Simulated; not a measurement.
# TiSi: how settings move the results, part 2 of 4

This session on TiSi sets out to relax the cell with several choices of functional.

DFT r2SCAN, scalar-relativistic, plane waves, PAW for the base; runs at other levels say so in their headings and inputs. The steps go on from the part before. Steps at another level of theory say so in their titles or inputs.

## Step 4: Relaxing with functional PBEsol

Contents of input.yaml:

```yaml
crystal:
  lattice:
    - [3.798949, 0.0, 0.0]
    - [0.0, 1.806697, 2.139481]
    - [0.0, -1.806697, 2.139481]
  atoms:
    - { symbol: Ti, position: [0.0, 0.044836, 0.044836] }
    - { symbol: Si, position: [0.5, 0.556664, 0.556664] }
basis:
  ecutwfc: 420
kpoints:
  mp_grid: { grid: [12, 16, 16] }
hamiltonian:
  xc: pbesol
scf:
  occupations: { method: gaussian, width: 0.1 }
output:
  forces: true
  stress: true
  eigenvalues: true
relax:
  adjacent_minimum: "off"
  f_tol: 0.01
  max_steps: 60
  cell: { stress_tol: 0.05 }
```

Command:

```console
> dft run input.yaml --threads 1 --pin off --max-ram 2560MiB --backend cpu --events-out ev --progress --plain --runs-dir out
```

The program printed:

```text
Warning: RAYON_NUM_THREADS=1 ignored (pool sized by the plan → 1); use --threads N
Engine: dft, aarch64-unknown-linux-gnu
Pseudopotentials: kind: paw
Pseudopotential: Ti, paw, valence charge 12, recommended cutoff 420 eV (normal), Ti.paw
Pseudopotential: Si, paw, valence charge 4, recommended cutoff 420 eV (normal), Si.paw
Functional definition: PBEsol
  exchange = pbesol_x
  correlation = pbesol_c
Crystal: 2 atoms, lattice volume = 29.369 Å³
Basis set: ecut = 420 eV, 573 PW (Γ), exchange–correlation on 54×40×40 points (8 copies of the dense FFT grid, shifted against one another)
Bands: 12, of which v1, the nominal top of the filled ones, is band 8 counted from 1 (7 counted from 0)
Symmetry: 4 space group operations
Space group: Amm2 (ITA 38), of the structure as read, at distance tolerance 3.1e-5 Å
k-points: 511 of 3072 (time reversal used)
Non-local potential: Ti, projectors of the file, l = 0: 3, l = 1: 2, l = 2: 3, l = 3: 1
Non-local potential: Si, projectors of the file, l = 0: 2, l = 1: 2, l = 2: 2
PAW form: soft (Blöchl's): semilocal exchange-correlation on the pseudo side does not see the compensation charge
PAW frozen core: Ti, regenerated for the run's functional, and the local potential with it (the file was generated under x = pbe(κ = 0.804, μ = 0.2195149727645171), c = pbe(β = 0.06672455060314922))
PAW frozen core: Si, regenerated for the run's functional, and the local potential with it (the file was generated under x = pbe(κ = 0.804, μ = 0.2195149727645171), c = pbe(β = 0.06672455060314922))
PAW one-centre angular grid: Ti, 590 points (default); XC on 64 Gauss nodes
PAW one-centre angular grid: Si, 110 points (default); XC on 64 Gauss nodes
Initial density: superposition of atomic densities (neutral atoms: chi_scale 0, normalization atom), corrected by the library's trained network
Initial wavefunctions: pseudopotential atomic-orbital guess
Functional: x = pbesol(κ = 0.804, μ = 0.12345679012345678), c = pbesol(β = 0.046)
SCF iter   1: F=—  HF=-3096.618490 eV  |F-HF|=—  |Δ(HF+E_count)|=         —  Δρ=6.68e-3  dr2=9.78e-3  ethr=1.77e-3  ⟨swp⟩=5.0  Hψ=32703  notcnv=0
preconditioner: auto → none  [metal: Δε(μ)=0.009 eV  Ē_g=6.195 eV  σ=0.100 eV  W_gap=0.05  n_scr=6 (ndim 8)  ℏωp=19.4 eV  f_vac=0.000  D(μ)=1.31/eV (n_scr^D=14)  sad-step TF]
SCF iter   2: F=—  HF=-3096.616122 eV  |F-HF|=—  |Δ(HF+E_count)|=   2.37e-3  Δρ=3.27e-3  dr2=2.42e-3  ethr=6.11e-5  ⟨swp⟩=2.0  Hψ=11316  notcnv=0
SCF iter   3: F=—  HF=-3096.615575 eV  |F-HF|=—  |Δ(HF+E_count)|=   5.47e-4  Δρ=2.36e-4  dr2=1.56e-5  ethr=1.51e-5  ⟨swp⟩=2.9  Hψ=10184  notcnv=0
SCF iter   4: F=—  HF=-3096.615527 eV  |F-HF|=—  |Δ(HF+E_count)|=   4.79e-5  Δρ=8.94e-5  dr2=4.53e-6  ethr=9.77e-8  ⟨swp⟩=2.0  Hψ=8314  notcnv=0
iter 5 did not close the SCF: its close was put off for the readings that it lacked (scf_convergence_deferred on its scf_iter line)
SCF iter   5: F=-3096.615525 eV  HF=-3096.615525 eV  |F-HF|=1.43e-8  |Δ(HF+E_count)|=   1.41e-6  Δρ=1.48e-5  dr2=2.60e-8  ethr=2.83e-8  ⟨swp⟩=2.0  Hψ=8024  notcnv=0
SCF iter   6: F=-3096.615525 eV  HF=-3096.615525 eV  |F-HF|=4.61e-9  |Δ(HF+E_count)|=   2.11e-8  Δρ=3.91e-6  dr2=5.22e-9  ethr=1.62e-10  ⟨swp⟩=1.9  Hψ=19293  notcnv=0
the search or the solves at the SCF's close seem to have found levels that the self-consistency loop had missed (the run counts 1). By its estimate they hold under 1e-12 electrons; where the run keeps them, the occupations were computed again with them
SCF 1 converged in 6 iterations: F = -3096.615525 eV  dr2 = 5.22e-9
relax step   1: F+E_penalty+E_count = -3096.61552540 eV  Δ(F+E_penalty+E_count) = +0.000e0 eV  max|allowed force component| = 3.621e-2 eV/Å  Δτ_max = 0.0000 Å  P = -4.457 GPa  Ω = 29.369 Å³  (6 SCF iters, dr2 threshold 1.00e-7 eV, accepted)
Crystal: 2 atoms, lattice volume = 28.112 Å³
Basis set: ecut = 420 eV, 559 PW (Γ), exchange–correlation on 54×40×40 points (8 copies of the dense FFT grid, shifted against one another)
Initial density: handed on by an earlier stage of this run
Initial wavefunctions: those handed on with the density
iter 1 solved again at ethr=3.57e-5 eV; its pass at ethr=3.10e-3 eV (dr2=5.71e-3 eV) is discarded
SCF iter   1: F=—  HF=-3096.635632 eV  |F-HF|=—  |Δ(HF+E_count)|=         —  Δρ=3.47e-3  dr2=5.72e-3  ethr=3.57e-5  ⟨swp⟩=1.0  Hψ=43944  notcnv=0
preconditioner: auto → none  [metal: Δε(μ)=0.001 eV  Ē_g=6.382 eV  σ=0.100 eV  W_gap=0.01  n_scr=6 (ndim 8)  ℏωp=19.8 eV  f_vac=0.000  D(μ)=1.12/eV (n_scr^D=6)]
SCF iter   2: F=—  HF=-3096.634301 eV  |F-HF|=—  |Δ(HF+E_count)|=   1.33e-3  Δρ=1.14e-3  dr2=2.18e-4  ethr=3.57e-5  ⟨swp⟩=2.2  Hψ=7782  notcnv=0
SCF iter   3: F=—  HF=-3096.634300 eV  |F-HF|=—  |Δ(HF+E_count)|=   7.91e-7  Δρ=3.65e-4  dr2=1.52e-5  ethr=1.36e-6  ⟨swp⟩=2.1  Hψ=7743  notcnv=0
SCF iter   4: F=—  HF=-3096.634268 eV  |F-HF|=—  |Δ(HF+E_count)|=   3.18e-5  Δρ=4.30e-5  dr2=2.11e-7  ethr=9.52e-8  ⟨swp⟩=2.5  Hψ=8063  notcnv=0
iter 5 did not close the SCF: its close was put off for the readings that it lacked (scf_convergence_deferred on its scf_iter line)
SCF iter   5: F=-3096.634269 eV  HF=-3096.634269 eV  |F-HF|=6.36e-10  |Δ(HF+E_count)|=   1.95e-7  Δρ=4.67e-6  dr2=2.66e-9  ethr=1.32e-9  ⟨swp⟩=2.7  Hψ=9677  notcnv=0
SCF iter   6: F=-3096.634269 eV  HF=-3096.634269 eV  |F-HF|=8.41e-11  |Δ(HF+E_count)|=  2.15e-10  Δρ=7.39e-7  dr2=1.12e-10  ethr=1.66e-11  ⟨swp⟩=1.0  Hψ=18442  notcnv=0
the search or the solves at the SCF's close seem to have found levels that the self-consistency loop had missed (the run counts 3). By its estimate they hold under 1e-12 electrons; where the run keeps them, the occupations were computed again with them
SCF 2 converged in 6 iterations: F = -3096.634269 eV  dr2 = 1.12e-10
relax step   2: F+E_penalty+E_count = -3096.63426857 eV  Δ(F+E_penalty+E_count) = -1.874e-2 eV  max|allowed force component| = 3.979e-2 eV/Å  Δτ_max = 0.0082 Å  P = +1.093 GPa  Ω = 28.112 Å³  energy of the carried Pulay correction = +2.028e-4 eV  (6 SCF iters, dr2 threshold 2.00e-7 eV, accepted)
Crystal: 2 atoms, lattice volume = 28.226 Å³
Basis set: ecut = 420 eV, 561 PW (Γ), exchange–correlation on 54×40×40 points (8 copies of the dense FFT grid, shifted against one another)
iter 1 solved again at ethr=9.63e-7 eV; its pass at ethr=3.10e-3 eV (dr2=1.54e-4 eV) is discarded
SCF iter   1: F=—  HF=-3096.636120 eV  |F-HF|=—  |Δ(HF+E_count)|=         —  Δρ=9.28e-4  dr2=1.92e-4  ethr=9.63e-7  ⟨swp⟩=2.1  Hψ=39870  notcnv=0
preconditioner: auto → none  [metal: Δε(μ)=0.009 eV  Ē_g=6.374 eV  σ=0.100 eV  W_gap=0.05  n_scr=6 (ndim 8)  ℏωp=19.8 eV  f_vac=0.000  D(μ)=1.10/eV (n_scr^D=6)]
SCF iter   2: F=—  HF=-3096.636033 eV  |F-HF|=—  |Δ(HF+E_count)|=   8.62e-5  Δρ=3.64e-4  dr2=1.76e-5  ethr=9.63e-7  ⟨swp⟩=2.3  Hψ=8079  notcnv=0
SCF iter   3: F=—  HF=-3096.636031 eV  |F-HF|=—  |Δ(HF+E_count)|=   2.68e-6  Δρ=8.34e-5  dr2=6.84e-7  ethr=1.10e-7  ⟨swp⟩=2.0  Hψ=7987  notcnv=0
iter 4 did not close the SCF: its close was put off for the readings that it lacked (scf_convergence_deferred on its scf_iter line)
SCF iter   4: F=-3096.636031 eV  HF=-3096.636031 eV  |F-HF|=1.27e-9  |Δ(HF+E_count)|=   4.50e-8  Δρ=1.42e-5  dr2=1.89e-8  ethr=4.27e-9  ⟨swp⟩=2.2  Hψ=9160  notcnv=0
iter 5 did not close the SCF: its close was put off for the readings that it lacked (scf_convergence_deferred on its scf_iter line)
SCF iter   5: F=-3096.636031 eV  HF=-3096.636031 eV  |F-HF|=8.82e-11  |Δ(HF+E_count)|=   4.19e-9  Δρ=2.09e-6  dr2=4.15e-10  ethr=1.18e-10  ⟨swp⟩=2.5  Hψ=9654  notcnv=0
SCF iter   6: F=-3096.636031 eV  HF=-3096.636031 eV  |F-HF|=2.27e-12  |Δ(HF+E_count)|=  1.20e-10  Δρ=1.70e-7  dr2=4.63e-12  ethr=2.59e-12  ⟨swp⟩=1.0  Hψ=16814  notcnv=0
SCF 3 converged in 6 iterations: F = -3096.636031 eV  dr2 = 4.63e-12
relax step   3: F+E_penalty+E_count = -3096.63603082 eV  Δ(F+E_penalty+E_count) = -1.762e-3 eV  max|allowed force component| = 2.948e-2 eV/Å  Δτ_max = 0.0044 Å  P = +0.304 GPa  Ω = 28.226 Å³  energy of the carried Pulay correction = +1.841e-4 eV  (6 SCF iters, dr2 threshold 2.00e-7 eV, accepted)
Crystal: 2 atoms, lattice volume = 28.259 Å³
Basis set: ecut = 420 eV, 569 PW (Γ), exchange–correlation on 54×40×40 points (8 copies of the dense FFT grid, shifted against one another)
iter 1 solved again at ethr=3.12e-6 eV; its pass at ethr=3.10e-3 eV (dr2=4.99e-4 eV) is discarded
SCF iter   1: F=—  HF=-3096.636859 eV  |F-HF|=—  |Δ(HF+E_count)|=         —  Δρ=1.75e-3  dr2=5.17e-4  ethr=3.12e-6  ⟨swp⟩=2.0  Hψ=40093  notcnv=0
preconditioner: auto → none  [metal: Δε(μ)=0.007 eV  Ē_g=6.365 eV  σ=0.100 eV  W_gap=0.04  n_scr=6 (ndim 8)  ℏωp=19.8 eV  f_vac=0.000  D(μ)=1.10/eV (n_scr^D=6)]
SCF iter   2: F=—  HF=-3096.636731 eV  |F-HF|=—  |Δ(HF+E_count)|=   1.28e-4  Δρ=7.29e-4  dr2=6.28e-5  ethr=3.12e-6  ⟨swp⟩=2.0  Hψ=7883  notcnv=0
SCF iter   3: F=—  HF=-3096.636684 eV  |F-HF|=—  |Δ(HF+E_count)|=   4.72e-5  Δρ=1.28e-4  dr2=1.20e-6  ethr=3.93e-7  ⟨swp⟩=2.1  Hψ=7686  notcnv=0
iter 4 did not close the SCF: its close was put off for the readings that it lacked (scf_convergence_deferred on its scf_iter line)
SCF iter   4: F=-3096.636684 eV  HF=-3096.636684 eV  |F-HF|=1.99e-8  |Δ(HF+E_count)|=   4.77e-7  Δρ=1.32e-5  dr2=3.48e-8  ethr=7.50e-9  ⟨swp⟩=2.1  Hψ=9256  notcnv=0
iter 5 did not close the SCF: its close was put off for the readings that it lacked (scf_convergence_deferred on its scf_iter line)
SCF iter   5: F=-3096.636684 eV  HF=-3096.636684 eV  |F-HF|=1.33e-10  |Δ(HF+E_count)|=   6.34e-9  Δρ=3.31e-6  dr2=9.90e-10  ethr=2.18e-10  ⟨swp⟩=2.3  Hψ=9028  notcnv=0
SCF iter   6: F=-3096.636684 eV  HF=-3096.636684 eV  |F-HF|=1.18e-11  |Δ(HF+E_count)|=  2.78e-10  Δρ=3.85e-7  dr2=1.97e-11  ethr=6.19e-12  ⟨swp⟩=1.1  Hψ=17558  notcnv=0
the search or the solves at the SCF's close seem to have found levels that the self-consistency loop had missed (the run counts 1). By its estimate they hold under 1e-12 electrons; where the run keeps them, the occupations were computed again with them
SCF 4 converged in 6 iterations: F = -3096.636684 eV  dr2 = 1.97e-11
relax step   4: F+E_penalty+E_count = -3096.63668403 eV  Δ(F+E_penalty+E_count) = -6.532e-4 eV  max|allowed force component| = 1.467e-3 eV/Å  Δτ_max = 0.0121 Å  P = -0.024 GPa  Ω = 28.259 Å³  energy of the carried Pulay correction = +1.786e-4 eV  (6 SCF iters, dr2 threshold 2.00e-7 eV, accepted)
Crystal: 2 atoms, lattice volume = 28.257 Å³
iter 1 solved again at ethr=5.07e-8 eV; its pass at ethr=3.10e-3 eV (dr2=8.12e-6 eV) is discarded
SCF iter   1: F=—  HF=-3096.636788 eV  |F-HF|=—  |Δ(HF+E_count)|=         —  Δρ=1.90e-4  dr2=9.78e-6  ethr=5.07e-8  ⟨swp⟩=2.0  Hψ=38831  notcnv=0
preconditioner: auto → none  [metal: Δε(μ)=0.002 eV  Ē_g=6.370 eV  σ=0.100 eV  W_gap=0.01  n_scr=6 (ndim 8)  ℏωp=19.8 eV  f_vac=0.000  D(μ)=1.10/eV (n_scr^D=6)]
SCF iter   2: F=—  HF=-3096.636745 eV  |F-HF|=—  |Δ(HF+E_count)|=   4.29e-5  Δρ=7.59e-5  dr2=5.28e-7  ethr=5.07e-8  ⟨swp⟩=2.0  Hψ=7990  notcnv=0
iter 3 did not close the SCF: its close was put off for the readings that it lacked (scf_convergence_deferred on its scf_iter line)
SCF iter   3: F=-3096.636745 eV  HF=-3096.636745 eV  |F-HF|=1.85e-8  |Δ(HF+E_count)|=   6.20e-8  Δρ=2.78e-5  dr2=6.11e-8  ethr=3.30e-9  ⟨swp⟩=1.0  Hψ=6135  notcnv=0
iter 4 did not close the SCF: its close was put off for the readings that it lacked (scf_convergence_deferred on its scf_iter line)
SCF iter   4: F=-3096.636745 eV  HF=-3096.636745 eV  |F-HF|=1.26e-10  |Δ(HF+E_count)|=   1.96e-8  Δρ=2.20e-6  dr2=5.51e-10  ethr=3.82e-10  ⟨swp⟩=1.0  Hψ=6132  notcnv=0
iter 5 did not close the SCF: its close was put off for the readings that it lacked (scf_convergence_deferred on its scf_iter line)
SCF iter   5: F=-3096.636745 eV  HF=-3096.636745 eV  |F-HF|=1.36e-12  |Δ(HF+E_count)|=  5.28e-11  Δρ=3.07e-7  dr2=1.05e-11  ethr=3.44e-12  ⟨swp⟩=2.0  Hψ=9668  notcnv=0
SCF iter   6: F=-3096.636745 eV  HF=-3096.636745 eV  |F-HF|=0.00e0  |Δ(HF+E_count)|=  9.09e-13  Δρ=5.50e-8  dr2=2.48e-13  ethr=1.00e-12  ⟨swp⟩=1.0  Hψ=14308  notcnv=0
SCF 5 converged in 6 iterations: F = -3096.636745 eV  dr2 = 2.48e-13
relax step   5: F+E_penalty+E_count = -3096.63674496 eV  Δ(F+E_penalty+E_count) = -6.093e-5 eV  max|allowed force component| = 1.667e-4 eV/Å  Δτ_max = 0.0005 Å  P = -0.018 GPa  Ω = 28.257 Å³  energy of the carried Pulay correction = +1.791e-4 eV  (6 SCF iters, dr2 threshold 1.25e-7 eV, accepted)
Initial wavefunctions: pseudopotential atomic-orbital guess (no wavefunctions were taken with the density)
iter 1 solved again at ethr=3.97e-8 eV; its pass at ethr=3.10e-3 eV (dr2=6.35e-6 eV) is discarded
SCF iter   1: F=—  HF=-3096.636635 eV  |F-HF|=—  |Δ(HF+E_count)|=         —  Δρ=3.15e-5  dr2=3.02e-8  ethr=3.97e-8  ⟨swp⟩=2.9  Hψ=48814  notcnv=0
preconditioner: auto → none  [metal: Δε(μ)=0.001 eV  Ē_g=6.370 eV  σ=0.100 eV  W_gap=0.01  n_scr=6 (ndim 8)  ℏωp=19.8 eV  f_vac=0.000  D(μ)=1.10/eV (n_scr^D=6)]
SCF iter   2: F=—  HF=-3096.636594 eV  |F-HF|=—  |Δ(HF+E_count)|=   4.13e-5  Δρ=1.54e-5  dr2=7.28e-9  ethr=1.88e-10  ⟨swp⟩=2.7  Hψ=10231  notcnv=0
SCF iter   3: F=—  HF=-3096.636594 eV  |F-HF|=—  |Δ(HF+E_count)|=   1.47e-8  Δρ=1.53e-6  dr2=4.71e-10  ethr=4.55e-11  ⟨swp⟩=2.4  Hψ=9782  notcnv=0
iter 4 did not close the SCF: its close was put off for the readings that it lacked (scf_convergence_deferred on its scf_iter line)
SCF iter   4: F=-3096.636594 eV  HF=-3096.636594 eV  |F-HF|=6.82e-12  |Δ(HF+E_count)|=  1.05e-11  Δρ=4.38e-7  dr2=1.49e-11  ethr=2.94e-12  ⟨swp⟩=2.4  Hψ=8286  notcnv=0
iter 5 did not close the SCF: its close was put off for the readings that it lacked (scf_convergence_deferred on its scf_iter line)
SCF iter   5: F=-3096.636594 eV  HF=-3096.636594 eV  |F-HF|=0.00e0  |Δ(HF+E_count)|=  1.23e-11  Δρ=6.18e-8  dr2=5.86e-13  ethr=1.00e-12  ⟨swp⟩=1.0  Hψ=6132  notcnv=0
iter 6 did not close the SCF: its close was put off for the readings that it lacked (scf_convergence_deferred on its scf_iter line)
SCF iter   6: F=-3096.636594 eV  HF=-3096.636594 eV  |F-HF|=0.00e0  |Δ(HF+E_count)|=  9.09e-13  Δρ=1.08e-8  dr2=2.26e-14  ethr=1.00e-12  ⟨swp⟩=1.0  Hψ=6132  notcnv=0
iter 7 did not close the SCF: its close was put off for the readings that it lacked (scf_convergence_deferred on its scf_iter line)
SCF iter   7: F=-3096.636594 eV  HF=-3096.636594 eV  |F-HF|=0.00e0  |Δ(HF+E_count)|=  9.09e-13  Δρ=1.91e-9  dr2=1.51e-15  ethr=1.00e-12  ⟨swp⟩=1.0  Hψ=6132  notcnv=0
SCF iter   8: F=-3096.636594 eV  HF=-3096.636594 eV  |F-HF|=0.00e0  |Δ(HF+E_count)|=    0.00e0  Δρ=2.22e-10  dr2=1.10e-17  ethr=1.00e-12  ⟨swp⟩=2.0  Hψ=15578  notcnv=0
SCF 6 converged in 8 iterations: F = -3096.636594 eV  dr2 = 1.10e-17
relax step   6: F+E_penalty+E_count = -3096.63659377 eV  Δ(F+E_penalty+E_count) = +1.512e-4 eV  max|allowed force component| = 1.669e-4 eV/Å  Δτ_max = 0.0000 Å  P = -0.022 GPa  Ω = 28.257 Å³  stress off target by 3.64e-2 GPa  SCF on the basis re-selected at this cell (its energy is not comparable with the rows above)  (8 SCF iters)
basis re-selected at this cell: Δ(F+E_penalty+E_count) = +1.512e-4 eV, ΔP = -0.004 GPa vs the last step (what re-selecting the basis moved, of the pressure what is left beyond the Pulay correction that the steps carried, after the strain that the cell walked since its last selection, with what the two solves' SCF thresholds leave and, on support functions, any second-order correction that the steps lacked; it is no measure of the basis error at this ecutwfc). This SCF's stress stands 3.64e-2 GPa from its target on what of the cell is left free (relax.cell.stress_tol is 5.00e-2 GPa) and its largest allowed force component is 1.67e-4 eV/Å (relax.f_tol is 1.00e-2 eV/Å): within both
SCF converged after 8 iterations
Free energy (F): -3096.636594 eV
Harris-Foulkes:  -3096.636594 eV  (|F-HF|=0.00e0)
Internal energy: -3096.631080 eV  (E = F + TS)
E sigma→0 (E₀):  -3096.633837 eV
Entropy (-TS):   -0.005513 eV (-2.757 meV/atom)
Fermi energy:    13.862205 eV
--- Per-component energies (eV) ---
  E_band       = -119.892181
  E_kinetic    = 318.199089
  E_local      = -943.862318  (includes V_loc(G=0)·N_el)
  E_nonlocal   = 35.323059
  E_hartree    = 408.206585
  E_xc         = -154.146377
  E_vxc        = -172.003097  (∫ρ·V_xc dr)
  E_paw        = -1521.996224  (= ΣΔE_a)
  E_vpaw       = -173.962209  (= ΣTr[D̂ρ^β])
  E_aug_tail   = 0.000125  (compensation charges beyond the density's cutoff)
  E_ewald      = -1238.525964
  E_core_change = 0.170945  (= ΣΔE_core)
  E_smearing   = -0.005513  (= −TS)
  E_closure    = 0.000000  (closes the sum)
  Σ components = -3096.636594   (vs F -3096.636594, Δ=0.00e0)
--- Forces (eV/Å), atoms counted from 1 ---
  atom   1  Ti     0.00000000    -0.00000000     0.00016686
  atom   2  Si    -0.00000000     0.00000000    -0.00016686
  max |Σ_I F_I| component: 3.74e-9 eV/Å
--- Stress (GPa, compression-positive) ---
       -0.014181      -0.000000      -0.000000
        0.000000      -0.036376       0.000000
       -0.000000       0.000000      -0.015242
  P = ⅓ Tr σ = -0.0219 GPa (-0.219 kbar)
--- Band table (eV; the first three rows and the last of 511) ---
  k-point 0: bands = ["-42.5348", "-19.0663", "-18.6017", "-18.4868", "1.8711", "11.2777", "12.0232", "12.6017", "15.6280", "16.2524", "16.9792", "19.3344"]
  k-point 1: bands = ["-42.5315", "-19.0630", "-18.6145", "-18.4982", "1.9525", "11.3454", "11.9685", "12.6093", "15.6969", "16.2662", "16.8717", "18.8025"]
  k-point 2: bands = ["-42.5222", "-19.0537", "-18.6662", "-18.5149", "2.1951", "11.5285", "11.8182", "12.5851", "15.8753", "16.3282", "16.6077", "17.6148"]
  k-point 510: bands = ["-42.3664", "-19.1278", "-19.0532", "-18.9333", "8.8893", "9.8679", "10.2868", "10.9638", "16.0565", "16.3429", "16.6610", "18.0212"]
--- Relaxed structure (5 steps of the walk, 5 accepted, 1 SCFs on fresh bases) ---
  F+E_penalty+E_count = -3096.63659377 eV   max|allowed force component| = 1.669e-4 eV/Å   (the final SCF, on the basis selected at the relaxed cell)
  cell:  # Å, volume = 28.2567 Å³
    - [3.7931534114241066, 4.479611203579419e-19, 7.565441057148024e-18]
    - [4.473723498434818e-18, 1.8028592034497788, 2.065991301271778]
    - [4.047642489046523e-18, -1.8028592034497788, 2.065991301271778]
  atoms:
    - { symbol: Ti, position: [-3.687802536270666e-19, 0.050734104434973205, 0.050734104434973205] }
    - { symbol: Si, position: [0.5, 0.550765895565027, 0.550765895565027] }
```

It took 2.2 min on 1 thread of Arm Neoverse V1, shared host; peak memory 0.54 GiB.

Relaxation path:

```csv
step,E - E(step 1) (eV/cell),largest force component (eV/Å),pressure (GPa),volume (Å³)
1,0.0000,0.0362,-4.46,29.37
2,-0.0187,0.0398,1.09,28.11
3,-0.0205,0.0295,0.30,28.23
4,-0.0212,0.0015,-0.02,28.26
5,-0.0212,0.0002,-0.02,28.26
6,-0.0211,0.0002,-0.02,28.26
```

Step 1 is the start. Step 6 repeats the geometry before it on a plane-wave basis chosen anew for that cell, so its energy need not be comparable with the rows above.

Lengths and angles in the start's conventional setting:

|  | before | after | change |
| --- | --- | --- | --- |
| a (Å) | 3.799 | 3.793 | -0.2 % |
| b (Å) | 3.613 | 3.606 | -0.2 % |
| c (Å) | 4.279 | 4.132 | -3.4 % |
| volume (Å³/atom) | 14.68 | 14.13 | -3.8 % |
| shortest distance (Å) | 2.622 | 2.617 | -0.2 % |
| space group (0.01 Å) | Amm2 | Cmmm | changed |

Read-out: -1548.3169 eV/atom at zero smearing, volume 14.13 Å³/atom and no gap on the mesh.

(Continued in part 3 of 4.)
